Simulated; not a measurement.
**MoS2 (P-3m1): test of the smearing width from a Python script**

How much does the smearing width move the energy of MoS2 (P-3m1)? Aim: a test of the smearing width, for MoS2 (P-3m1), run from a script.

All numbers are computed with the Python package of the program. Level of theory: DFT PBEsol, plane waves, PAW.

### 1 Starting point

Symmetry: P-3m1, No. 164, trigonal system. Conventional cell: a = 3.227 Å, b = 3.227 Å, c = 6.312 Å, α = 90.00°, β = 90.00°, γ = 120.00°. Around Mo (site symmetry -3m) lie 6 S at 2.42 Å. Around S (site symmetry 3m) lie 3 Mo at 2.42 Å.

No structure file is read: the coordinates are typed or built in the script.

### 2 The code

smear_mos2.py

```python
import dft as az
import matplotlib.pyplot as plt


def main() -> None:
    xtal = (
        az.Lattice.from_parameters(3.227465, 3.227465, 6.312473, alpha=90, beta=90, gamma=120)
        .space_group(164)
        .atom("Mo", (0.0, 0.0, 0.5))
        .atom("S", (1 / 3, 2 / 3, 0.255319))
    )

    setup = xtal.calculation().kpoints(11, 11, 5).basis(21 * az.Ha).functional("PBEsol")

    rows = []
    for value in [0.25, 0.15, 0.1, 0.05, 0.025]:
        rep = setup.occupations("methfessel_paxton", width=value).run().report
        rows.append((value, rep["free_energy_ev"] / len(rep["lattice"]["sites"]), rep["n_iterations"], rep["n_kpoints"]))

    print("  width (eV)   F/atom (eV)    iterations      k-points")
    for row in rows:
        print(f"{str(row[0]):>12s}  {row[1]:12.5f}  {row[2]:12d}  {row[3]:12d}")

    for row in rows[:-1]:
        shift = 1000 * (row[1] - rows[-1][1])
        print(f"{row[0]}: {shift:+.2f} meV/atom" + ("  (within 1 meV)" if abs(shift) < 1 else ""))
    plt.figure(figsize=(4.5, 3))
    plt.plot([str(row[0]) for row in rows], [1000 * (row[1] - rows[-1][1]) for row in rows], "o-")
    plt.xlabel("width (eV)")
    plt.ylabel("F - F(last) (meV/atom)")
    plt.tight_layout()
    plt.savefig("smear.png", dpi=100)


if __name__ == "__main__":
    main()
```

### 3 What the engine is handed

The engine receives this input (first run):

```yaml
crystal:
  lattice:
    a: 3.227465
    b: 3.227465
    c: 6.312473
    alpha: 90.0
    beta: 90.0
    gamma: 120.0
  space_group: 164
  atoms:
    - { symbol: Mo, position: [0.0, 0.0, 0.5] }
    - { symbol: S, position: [0.3333333333333333, 0.6666666666666666, 0.255319] }
basis:
  ecutwfc: 571.4391111657479
kpoints:
  mp_grid:
    grid: [11, 11, 5]
hamiltonian:
  xc: pbesol
scf:
  occupations:
    method: methfessel_paxton
    width: 0.25
```

### 4 The run

Started as:

```sh
python smear_mos2.py
```

Standard output:

```text
  width (eV)   F/atom (eV)    iterations      k-points
        0.25   -2223.09432             6            68
        0.15   -2223.09421             6            68
         0.1   -2223.09408             6            68
        0.05   -2223.09410             6            68
       0.025   -2223.09410             6            68
0.25: -0.23 meV/atom  (within 1 meV)
0.15: -0.12 meV/atom  (within 1 meV)
0.1: +0.01 meV/atom  (within 1 meV)
0.05: -0.00 meV/atom  (within 1 meV)
```

Run time: 22 s. Hardware: 1 thread of Arm Neoverse V2, shared host; peak memory 0.47 GiB.

### 5 Inputs of later runs

The engine's inputs for some of the other runs:

Run 3, against run 1:

```diff
@@ -23 +23 @@
-    width: 0.25
+    width: 0.1
```

Run 4, against run 1:

```diff
@@ -23 +23 @@
-    width: 0.25
+    width: 0.05
```

Run 5, against run 1:

```diff
@@ -23 +23 @@
-    width: 0.25
+    width: 0.025
```

### 6 The runs side by side

From the records of these 5 runs:

```
run  width (eV)  energy from run 5 (meV/atom)  the same at zero width (meV/atom)  SCF cycles  CPU time (s)
  1        0.25                         -0.23                              -0.32           6           4.2
  2        0.15                         -0.12                              -0.02           6             4
  3         0.1                          0.01                               0.04           6             4
  4        0.05                          0.00                              -0.03           6           3.9
  5       0.025                          0.00                               0.00           6             4
```

Energies are free energies F = E - TS of the smeared occupations. 

### 7 Results

```
                              quantity           value
                         runs compared               5
       last run but one, from the last  -0.00 meV/atom
within 5 meV/atom of the last run from            0.25
```

In words: From width 0.25 eV on, the energy stays within 1 meV/atom of the last run. The last run is only the end of the list, not the zero-width limit. F spreads over 0.2 meV/atom, the estimate for zero width over 0.4. What to keep in mind:
- Spin is left out of this run.
- The narrowest width needs the finest mesh, so the last row is no converged reference.
- This cell is a computed structure, which may not be the phase found in nature.
